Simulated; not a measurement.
# Cs: a test of stability by relaxation

The task, for Cs: relax the cell and disturb the structure and relax it again.

Program: an electronic-structure code. Level of theory: DFT PBE, scalar-relativistic, plane waves, PAW. These are calculated values, not measurements.

**1. The system as given**

It takes space group Fm-3m (No. 225, cubic). Conventional cell: a = 7.897 Å, b = 7.897 Å, c = 7.897 Å, α = 90.00°, β = 90.00°, γ = 90.00°.

Coordinates:

```
CELL_PARAMETERS angstrom
0.00000 3.94834 3.94834
3.94834 0.00000 3.94834
3.94834 3.94834 0.00000
ATOMIC_POSITIONS crystal
Cs 0.00000 0.00000 0.00000
```

Source of the structure: the Materials Project (structure only).

**2. Quick check of gap, pressure and forces**

Input file input.yaml:

```yaml
crystal:
  lattice:
    - [0.0, 3.94833574, 3.94833574]
    - [3.94833574, 0.0, 3.94833574]
    - [3.94833574, 3.94833574, 0.0]
  atoms:
    - { symbol: Cs, position: [0.0, 0.0, 0.0] }
basis:
  ecutwfc: 420
kpoints:
  mp_grid: { grid: [4, 4, 4] }
hamiltonian:
  xc: pbe
scf:
  occupations: { method: gaussian, width: 0.1 }
output:
  forces: true
  stress: true
  eigenvalues: true
```

Started as:

```bash
> dft run input.yaml --threads 2 --pin off --max-ram 5120MiB --backend cpu --events-out ev --progress --plain --runs-dir out
```

The program printed, shortened:

```text
Warning: RAYON_NUM_THREADS=2 ignored (pool sized by the plan → 2); use --threads N
[...]
Pseudopotentials: kind: paw
Pseudopotential: Cs, paw, valence charge 9, recommended cutoff 420 eV (normal), Cs.paw
Functional definition: PBE
[...]
Crystal: 1 atoms, lattice volume = 123.104 Å³
Basis set: ecut = 420 eV, 2421 PW (Γ), exchange–correlation on 80×80×80 points (8 copies of the dense FFT grid, shifted against one another)
Bands: 9, of which v1, the nominal top of the filled ones, is band 5 counted from 1 (4 counted from 0)
Symmetry: 48 space group operations
Space group: Fm-3m (ITA 225), of the structure as read, at distance tolerance 5.0e-5 Å
k-points: 8 of 64
[...]
SCF iter   6: F=-5670.735629 eV  HF=-5670.735629 eV  |F-HF|=1.54e-10  |Δ(HF+E_count)|=  6.28e-11  Δρ=3.42e-7  dr2=2.53e-10  ethr=5.64e-11  ⟨swp⟩=3.0  Hψ=296  notcnv=0
[...]
SCF converged after 6 iterations
Free energy (F): -5670.735629 eV
[...]
E sigma→0 (E₀):  -5670.731847 eV
Entropy (-TS):   -0.007564 eV (-7.564 meV/atom)
Fermi energy:    2.030855 eV
[...]
--- Forces (eV/Å), atoms counted from 1 ---
  atom   1  Cs     0.00000000    -0.00000000     0.00000000
[...]
--- Stress (GPa, compression-positive) ---
       -0.079619       0.000000      -0.000000
        0.000000      -0.079619      -0.000000
       -0.000000       0.000000      -0.079619
  P = ⅓ Tr σ = -0.0796 GPa (-0.796 kbar)
--- Band table (eV; the first three rows and the last of 8) ---
  k-point 0: bands = ["-21.9301", "-8.6862", "-8.6862", "-8.6862", "0.3412", "4.3581", "4.3581", "4.3581", "5.3830"]
[...]
```

Run time: 0.58 s. Hardware: 2 threads of Arm Neoverse V1, shared host; peak memory 0.31 GiB.

From the probe: pressure -0.1 GPa, largest force 0.00 eV/Å, gap on this mesh none (metal). By this gap the next run takes a mesh of 10×10×10.

**3. Full relaxation**

Edit input.yaml of step 2 so:

```diff
@@ -10,3 +10,3 @@
 kpoints:
-  mp_grid: { grid: [4, 4, 4] }
+  mp_grid: { grid: [10, 10, 10] }
 hamiltonian:
@@ -19 +19,10 @@
   eigenvalues: true
+  write_density: true
+  write_potential: true
+  elf: true
+  volumetric_format: npy
+relax:
+  adjacent_minimum: "off"
+  f_tol: 0.005
+  max_steps: 80
+  cell: { stress_tol: 0.05 }
```

Started as:

```bash
> dft run input.yaml --threads 2 --pin off --max-ram 5120MiB --backend cpu --events-out ev --progress --plain --runs-dir out
```

The program printed:

```text
Warning: RAYON_NUM_THREADS=2 ignored (pool sized by the plan → 2); use --threads N
Engine: dft, aarch64-unknown-linux-gnu
Pseudopotentials: kind: paw
Pseudopotential: Cs, paw, valence charge 9, recommended cutoff 420 eV (normal), Cs.paw
Functional definition: PBE
  parameter kappa = 0.804
  parameter beta = 0.06672455060314922
  exchange = pbe_x(kappa = kappa, mu = beta*pi^2/3)
  correlation = pbe_c(beta = beta)
Crystal: 1 atoms, lattice volume = 123.104 Å³
Basis set: ecut = 420 eV, 2421 PW (Γ), exchange–correlation on 80×80×80 points (8 copies of the dense FFT grid, shifted against one another)
Bands: 9, of which v1, the nominal top of the filled ones, is band 5 counted from 1 (4 counted from 0)
Symmetry: 48 space group operations
Space group: Fm-3m (ITA 225), of the structure as read, at distance tolerance 5.0e-5 Å
k-points: 47 of 1000
Non-local potential: Cs, projectors of the file, l = 0: 3, l = 1: 2, l = 2: 2, l = 3: 2
PAW form: soft (Blöchl's): semilocal exchange-correlation on the pseudo side does not see the compensation charge
PAW one-centre angular grid: Cs, 194 points (default); XC on 64 Gauss nodes
Initial density: superposition of atomic densities (neutral atoms: chi_scale 0, normalization atom), corrected by the library's trained network
Initial wavefunctions: pseudopotential atomic-orbital guess
Functional: x = pbe(κ = 0.804, μ = 0.2195149727645171), c = pbe(β = 0.06672455060314922)
SCF iter   1: F=—  HF=-5670.765095 eV  |F-HF|=—  |Δ(HF+E_count)|=         —  Δρ=2.86e-4  dr2=1.42e-4  ethr=1.77e-3  ⟨swp⟩=6.1  Hψ=3448  notcnv=0
preconditioner: auto → Kerker (q_TF=auto, 1.764 Å⁻¹)  [metal: Δε(μ)=0.074 eV  Ē_g=2.596 eV  σ=0.100 eV  W_gap=0.36  n_scr=14 (ndim 8)  ℏωp=3.3 eV  f_vac=0.000  D(μ)=1.46/eV (n_scr^D=8)]
SCF iter   2: F=—  HF=-5670.765378 eV  |F-HF|=—  |Δ(HF+E_count)|=   2.82e-4  Δρ=1.43e-4  dr2=3.71e-5  ethr=1.58e-6  ⟨swp⟩=2.5  Hψ=1043  notcnv=0
SCF iter   3: F=—  HF=-5670.765440 eV  |F-HF|=—  |Δ(HF+E_count)|=   6.22e-5  Δρ=4.22e-5  dr2=6.64e-6  ethr=4.12e-7  ⟨swp⟩=2.2  Hψ=618  notcnv=0
SCF iter   4: F=—  HF=-5670.765444 eV  |F-HF|=—  |Δ(HF+E_count)|=   3.92e-6  Δρ=1.94e-5  dr2=1.48e-6  ethr=7.38e-8  ⟨swp⟩=2.6  Hψ=602  notcnv=0
iter 5 did not close the SCF: its close was put off for the readings that it lacked (scf_convergence_deferred on its scf_iter line)
SCF iter   5: F=-5670.765444 eV  HF=-5670.765444 eV  |F-HF|=3.15e-8  |Δ(HF+E_count)|=   3.94e-7  Δρ=3.96e-6  dr2=6.39e-8  ethr=1.65e-8  ⟨swp⟩=2.6  Hψ=618  notcnv=0
SCF iter   6: F=-5670.765444 eV  HF=-5670.765444 eV  |F-HF|=4.41e-9  |Δ(HF+E_count)|=   3.55e-8  Δρ=1.44e-6  dr2=7.76e-9  ethr=7.10e-10  ⟨swp⟩=6.3  Hψ=2293  notcnv=0
SCF 1 converged in 6 iterations: F = -5670.765444 eV  dr2 = 7.76e-9
relax step   1: F+E_penalty+E_count = -5670.76544408 eV  Δ(F+E_penalty+E_count) = +0.000e0 eV  max|allowed force component| = 0.000e0 eV/Å  Δτ_max = 0.0000 Å  P = -0.082 GPa  Ω = 123.104 Å³  (6 SCF iters, dr2 threshold 1.00e-7 eV, accepted)
Crystal: 1 atoms, lattice volume = 122.738 Å³
Initial density: handed on by an earlier stage of this run
Initial wavefunctions: those handed on with the density
iter 1 solved again at ethr=7.49e-9 eV; its pass at ethr=3.10e-3 eV (dr2=6.74e-7 eV) is discarded
SCF iter   1: F=—  HF=-5670.765626 eV  |F-HF|=—  |Δ(HF+E_count)|=         —  Δρ=7.04e-6  dr2=1.42e-7  ethr=7.49e-9  ⟨swp⟩=3.0  Hψ=4080  notcnv=0
preconditioner: auto → Kerker (q_TF=auto, 1.765 Å⁻¹)  [metal: Δε(μ)=0.074 eV  Ē_g=2.600 eV  σ=0.100 eV  W_gap=0.36  n_scr=14 (ndim 8)  ℏωp=3.4 eV  f_vac=0.000  D(μ)=1.46/eV (n_scr^D=8)]
SCF iter   2: F=—  HF=-5670.765626 eV  |F-HF|=—  |Δ(HF+E_count)|=   1.69e-7  Δρ=4.20e-6  dr2=6.63e-8  ethr=1.57e-9  ⟨swp⟩=1.0  Hψ=423  notcnv=0
SCF iter   3: F=-5670.765626 eV  HF=-5670.765626 eV  |F-HF|=2.28e-9  |Δ(HF+E_count)|=   1.84e-8  Δρ=1.33e-6  dr2=5.31e-9  ethr=1.86e-10  ⟨swp⟩=6.0  Hψ=2393  notcnv=0
SCF 2 converged in 3 iterations: F = -5670.765626 eV  dr2 = 5.31e-9
relax step   2: F+E_penalty+E_count = -5670.76562577 eV  Δ(F+E_penalty+E_count) = -1.817e-4 eV  max|allowed force component| = 0.000e0 eV/Å  Δτ_max = 0.0000 Å  P = -0.077 GPa  Ω = 122.738 Å³  energy of the carried Pulay correction = +1.745e-7 eV  (3 SCF iters, dr2 threshold 1.68e-8 eV, accepted)
Crystal: 1 atoms, lattice volume = 117.348 Å³
Basis set: ecut = 420 eV, 2277 PW (Γ), exchange–correlation on 80×80×80 points (8 copies of the dense FFT grid, shifted against one another)
iter 1 solved again at ethr=2.86e-7 eV; its pass at ethr=3.10e-3 eV (dr2=2.58e-5 eV) is discarded
SCF iter   1: F=—  HF=-5670.766861 eV  |F-HF|=—  |Δ(HF+E_count)|=         —  Δρ=1.08e-4  dr2=2.94e-5  ethr=2.86e-7  ⟨swp⟩=3.0  Hψ=4407  notcnv=0
preconditioner: auto → Kerker (q_TF=auto, 1.778 Å⁻¹)  [metal: Δε(μ)=0.028 eV  Ē_g=2.642 eV  σ=0.100 eV  W_gap=0.16  n_scr=14 (ndim 8)  ℏωp=3.4 eV  f_vac=0.000  D(μ)=1.48/eV (n_scr^D=8)]
SCF iter   2: F=—  HF=-5670.766879 eV  |F-HF|=—  |Δ(HF+E_count)|=   1.71e-5  Δρ=6.42e-5  dr2=1.32e-5  ethr=2.86e-7  ⟨swp⟩=1.0  Hψ=423  notcnv=0
SCF iter   3: F=—  HF=-5670.766882 eV  |F-HF|=—  |Δ(HF+E_count)|=   3.18e-6  Δρ=1.85e-5  dr2=7.72e-7  ethr=1.46e-7  ⟨swp⟩=2.6  Hψ=616  notcnv=0
SCF iter   4: F=—  HF=-5670.766882 eV  |F-HF|=—  |Δ(HF+E_count)|=   3.98e-7  Δρ=3.71e-6  dr2=2.94e-8  ethr=8.58e-9  ⟨swp⟩=2.5  Hψ=615  notcnv=0
SCF iter   5: F=-5670.766882 eV  HF=-5670.766882 eV  |F-HF|=2.07e-9  |Δ(HF+E_count)|=   3.47e-8  Δρ=9.64e-7  dr2=2.49e-9  ethr=1.64e-10  ⟨swp⟩=8.1  Hψ=2394  notcnv=0
SCF 3 converged in 5 iterations: F = -5670.766882 eV  dr2 = 2.49e-9
relax step   3: F+E_penalty+E_count = -5670.76688217 eV  Δ(F+E_penalty+E_count) = -1.256e-3 eV  max|allowed force component| = 0.000e0 eV/Å  Δτ_max = 0.0000 Å  P = +0.005 GPa  Ω = 117.348 Å³  energy of the carried Pulay correction = +2.804e-6 eV  (5 SCF iters, dr2 threshold 1.48e-8 eV, accepted)
Initial wavefunctions: pseudopotential atomic-orbital guess (no wavefunctions were taken with the density)
iter 1 solved again at ethr=3.29e-8 eV; its pass at ethr=3.10e-3 eV (dr2=2.96e-6 eV) is discarded
SCF iter   1: F=—  HF=-5670.766878 eV  |F-HF|=—  |Δ(HF+E_count)|=         —  Δρ=2.31e-6  dr2=3.19e-9  ethr=3.29e-8  ⟨swp⟩=3.6  Hψ=4984  notcnv=0
preconditioner: auto → Kerker (q_TF=auto, 1.778 Å⁻¹)  [metal: Δε(μ)=0.029 eV  Ē_g=2.641 eV  σ=0.100 eV  W_gap=0.16  n_scr=14 (ndim 8)  ℏωp=3.4 eV  f_vac=0.000  D(μ)=1.48/eV (n_scr^D=8)]
SCF iter   2: F=—  HF=-5670.766878 eV  |F-HF|=—  |Δ(HF+E_count)|=   1.89e-7  Δρ=1.28e-6  dr2=1.52e-9  ethr=3.55e-11  ⟨swp⟩=2.1  Hψ=619  notcnv=0
SCF iter   3: F=—  HF=-5670.766878 eV  |F-HF|=—  |Δ(HF+E_count)|=   3.30e-9  Δρ=2.81e-7  dr2=2.98e-10  ethr=1.69e-11  ⟨swp⟩=2.6  Hψ=642  notcnv=0
SCF iter   4: F=—  HF=-5670.766878 eV  |F-HF|=—  |Δ(HF+E_count)|=  1.70e-10  Δρ=1.43e-7  dr2=3.63e-11  ethr=3.31e-12  ⟨swp⟩=1.6  Hψ=452  notcnv=0
SCF iter   5: F=-5670.766878 eV  HF=-5670.766878 eV  |F-HF|=9.09e-13  |Δ(HF+E_count)|=  3.73e-11  Δρ=3.07e-8  dr2=1.35e-12  ethr=1.00e-12  ⟨swp⟩=5.9  Hψ=1667  notcnv=0
SCF 4 converged in 5 iterations: F = -5670.766878 eV  dr2 = 1.35e-12
relax step   4: F+E_penalty+E_count = -5670.76687826 eV  Δ(F+E_penalty+E_count) = +3.914e-6 eV  max|allowed force component| = 0.000e0 eV/Å  Δτ_max = 0.0000 Å  P = +0.005 GPa  Ω = 117.348 Å³  stress off target by 5.32e-3 GPa  SCF on the basis re-selected at this cell (its energy is not comparable with the rows above)  (5 SCF iters)
basis re-selected at this cell: Δ(F+E_penalty+E_count) = +3.914e-6 eV, ΔP = +0.000 GPa vs the last step (what re-selecting the basis moved, of the pressure what is left beyond the Pulay correction that the steps carried, after the strain that the cell walked since its last selection, with what the two solves' SCF thresholds leave and, on support functions, any second-order correction that the steps lacked; it is no measure of the basis error at this ecutwfc). This SCF's stress stands 5.32e-3 GPa from its target on what of the cell is left free (relax.cell.stress_tol is 5.00e-2 GPa) and its largest allowed force component is 0.00e0 eV/Å (relax.f_tol is 5.00e-3 eV/Å): within both
SCF converged after 5 iterations
Free energy (F): -5670.766878 eV
Harris-Foulkes:  -5670.766878 eV  (|F-HF|=9.09e-13)
Internal energy: -5670.759458 eV  (E = F + TS)
E sigma→0 (E₀):  -5670.763168 eV
Entropy (-TS):   -0.007420 eV (-7.420 meV/atom)
Fermi energy:    2.127992 eV
--- Per-component energies (eV) ---
  E_band       = -92.970432
  E_kinetic    = 140.704818
  E_local      = -397.484794  (includes V_loc(G=0)·N_el)
  E_nonlocal   = 30.217438
  E_hartree    = 139.455162
  E_xc         = -172.843920
  E_vxc        = -124.497249  (∫ρ·V_xc dr)
  E_paw        = -5066.758863  (= ΣΔE_a)
  E_vpaw       = -20.820987  (= ΣTr[D̂ρ^β])
  E_aug_tail   = -0.000001  (compensation charges beyond the density's cutoff)
  E_ewald      = -344.049298
  E_smearing   = -0.007420  (= −TS)
  E_closure    = 0.000000  (closes the sum)
  Σ components = -5670.766878   (vs F -5670.766878, Δ=0.00e0)
--- Forces (eV/Å), atoms counted from 1 ---
  atom   1  Cs     0.00000000     0.00000000     0.00000000
  max |Σ_I F_I| component: 1.64e-32 eV/Å
--- Stress (GPa, compression-positive) ---
        0.005318       0.000000      -0.000000
        0.000000       0.005318      -0.000000
       -0.000000      -0.000000       0.005318
  P = ⅓ Tr σ = 0.0053 GPa (0.053 kbar)
--- Band table (eV; the first three rows and the last of 47) ---
  k-point 0: bands = ["-21.7164", "-8.4661", "-8.4661", "-8.4661", "0.4850", "4.5788", "4.5788", "4.5788", "5.6453"]
  k-point 1: bands = ["-21.7159", "-8.4786", "-8.4678", "-8.4678", "0.5874", "4.3791", "4.6252", "4.6252", "5.5536"]
  k-point 2: bands = ["-21.7145", "-8.5108", "-8.4721", "-8.4721", "0.8804", "3.9724", "4.6833", "4.6833", "5.4777"]
  k-point 46: bands = ["-21.7091", "-8.5602", "-8.5377", "-8.5135", "2.8343", "3.2881", "3.3938", "4.3190", "6.3918"]
--- Relaxed structure (3 steps of the walk, 3 accepted, 1 SCFs on fresh bases) ---
  F+E_penalty+E_count = -5670.76687826 eV   max|allowed force component| = 0.000e0 eV/Å   (the final SCF, on the basis selected at the relaxed cell)
  cell:  # Å, volume = 117.3484 Å³
    - [-3.1049923325457496e-35, 3.8858177372388347, 3.8858177372388347]
    - [3.8858177372388347, 2.587493610454794e-35, 3.8858177372388347]
    - [3.8858177372388347, 3.8858177372388347, 3.503068272615718e-34]
  atoms:
    - { symbol: Cs, position: [0.0, 0.0, 0.0] }
```

Wall time 7.2 s (2 threads of Arm Neoverse V1, shared host); peak memory 0.4 GiB.

Relaxation path:

```
step  E - E(step 1) (eV/cell)  largest force component (eV/Å)  pressure (GPa)  volume (Å³)
   1                   0.0000                          0.0000           -0.08       123.10
   2                  -0.0002                          0.0000           -0.08       122.74
   3                  -0.0014                          0.0000            0.01       117.35
   4                  -0.0014                          0.0000            0.01       117.35
```

Step 1 is the start. Step 4 repeats the geometry before it on a plane-wave basis chosen anew for that cell, so its energy need not be comparable with the rows above.

Lengths and angles in the start's conventional setting:

|  | before | after | change |
| --- | --- | --- | --- |
| a (Å) | 7.897 | 7.772 | -1.6 % |
| b (Å) | 7.897 | 7.772 | -1.6 % |
| c (Å) | 7.897 | 7.772 | -1.6 % |
| volume (Å³/atom) | 123.10 | 117.35 | -4.7 % |
| shortest distance (Å) | 5.584 | 5.495 | -1.6 % |
| space group (0.01 Å) | Fm-3m | Fm-3m | same |

The run keeps the 48 symmetry operations of the start, so it could not have lowered the symmetry.

Axes a, b and c in the maps are those of this run's conventional cell (a, b, c = 7.772, 7.772, 7.772 Å).

Density in a lattice plane of the grid's cell (edges 7.77 and 7.77 Å, at 0.000 of the third edge), which holds Cs.

Values in e/Å³, 12 rows by 12 columns:
```
 1.08  0.88  0.15  0.02  0.01  0.01  0.01  0.01  0.01  0.02  0.15  0.88
 0.28  0.15  0.04  0.01  0.01  0.01  0.01  0.01  0.01  0.01  0.04  0.15
 0.02  0.02  0.01  0.01  0.01  0.02  0.02  0.02  0.01  0.01  0.01  0.02
 0.01  0.01  0.01  0.01  0.04  0.15  0.28  0.15  0.04  0.01  0.01  0.01
 0.01  0.01  0.01  0.02  0.15  0.88  1.08  0.88  0.15  0.02  0.01  0.01
 0.01  0.01  0.01  0.02  0.28  1.08 -0.06  1.08  0.28  0.02  0.01  0.01
 0.01  0.01  0.01  0.02  0.15  0.88  1.08  0.88  0.15  0.02  0.01  0.01
 0.01  0.01  0.01  0.01  0.04  0.15  0.28  0.15  0.04  0.01  0.01  0.01
 0.02  0.02  0.01  0.01  0.01  0.02  0.02  0.02  0.01  0.01  0.01  0.02
 0.28  0.15  0.04  0.01  0.01  0.01  0.01  0.01  0.01  0.01  0.04  0.15
 1.08  0.88  0.15  0.02  0.01  0.01  0.01  0.01  0.01  0.02  0.15  0.88
-0.06  1.08  0.28  0.02  0.01  0.01  0.01  0.01  0.01  0.02  0.28  1.08
```
Columns run along the first of these edges and rows up along the second, over one cell in 12 and 12 even steps from the bottom left corner. Atoms in the plane (fractional): Cs at (0.00, 0.00), Cs at (0.50, 0.50).

ELF in the same plane.

Ten even steps from ' ' (0.03) to '@' (0.89):
```
..++@@@@##::    ..::--======--::..    ::##@@@@++
@@@@@@@@++..    ..--------------..    ..++@@@@@@
@@@@%%++..    ..::::::......::::::..    ..++%%@@
====::        ....              ....        ::==
            ..                      ..          
        ....        ::======::        ....      
....::::::..    ..++%%@@@@@@%%++..    ..::::::..
--------..    ..++@@@@@@@@@@@@@@++..    ..------
====--::..    ::##@@@@++..++@@@@##::    ..::--==
====--::..    --%%@@%%..  ..%%@@%%--    ..::--==
====--::..    ::##@@@@++..++@@@@##::    ..::--==
--------..    ..++@@@@@@@@@@@@@@++..    ..------
....::::::..    ..++%%@@@@@@%%++..    ..::::::..
        ....        ::======::        ....      
            ..                      ..          
====::        ....              ....        ::==
@@@@%%++..    ..::::::......::::::..    ..++%%@@
@@@@@@@@++..    ..--------------..    ..++@@@@@@
..++@@@@##::    ..::--======--::..    ::##@@@@++
  ..%%@@%%--    ..::--======--::..    --%%@@%%..
```
Columns run along the first of these edges and rows up along the second, over one cell in 24 and 20 even steps from the bottom left corner. Atoms in the plane (fractional): Cs at (0.00, 0.00), Cs at (0.50, 0.50).

Both are smooth fields of the valence electrons: close to the nuclei they are not physical.

**4. Changing settings: dispersion d4**

Edit input.yaml of step 3 so:

```diff
@@ -13,2 +13,3 @@
   xc: pbe
+  dispersion: d4
 scf:
@@ -17,8 +18,4 @@
   forces: true
+  eigenvalues: true
   stress: true
-  eigenvalues: true
-  write_density: true
-  write_potential: true
-  elf: true
-  volumetric_format: npy
 relax:
```

Started as:

```bash
> dft run input.yaml --threads 2 --pin off --max-ram 5120MiB --backend cpu --events-out ev --progress --plain --runs-dir out
```

The program printed, shortened:

```text
Warning: RAYON_NUM_THREADS=2 ignored (pool sized by the plan → 2); use --threads N
[...]
Pseudopotentials: kind: paw
Pseudopotential: Cs, paw, valence charge 9, recommended cutoff 420 eV (normal), Cs.paw
Functional definition: PBE
[...]
Crystal: 1 atoms, lattice volume = 123.104 Å³
Basis set: ecut = 420 eV, 2421 PW (Γ), exchange–correlation on 80×80×80 points (8 copies of the dense FFT grid, shifted against one another)
[...]
--- Relaxed structure (5 steps of the walk, 4 accepted, 1 SCFs on fresh bases) ---
  F+E_penalty+E_count = -5670.83086403 eV   max|allowed force component| = 0.000e0 eV/Å   (the final SCF, on the basis selected at the relaxed cell)
  cell:  # Å, volume = 113.4673 Å³
    - [6.460772507335579e-33, 3.842497541388711, 3.842497541388711]
    - [3.842497541388711, 2.705722164655572e-33, 3.842497541388711]
    - [3.842497541388711, 3.842497541388711, -5.027699123083695e-34]
  atoms:
    - { symbol: Cs, position: [0.0, 0.0, 0.0] }
```

Wall time 11 s (2 threads of Arm Neoverse V1, shared host); peak memory 0.41 GiB.

```csv
run,ending,energy change,pressure (GPa),gap (eV),force (eV/Å),cycles,time
step 3,converged,0,0.0,0.00,0.00,-,7.2 s
variant,converged,-64.0 meV/atom (offset of the dispersion model),0.0,0.00,0.00,-,11 s
```

Changing the dispersion term moves the energy by -64.0 meV/atom, and the final volume goes from 117.35 to 113.47 Å³. The dispersion term adds attraction between atoms.

[end of part 1 of 4]
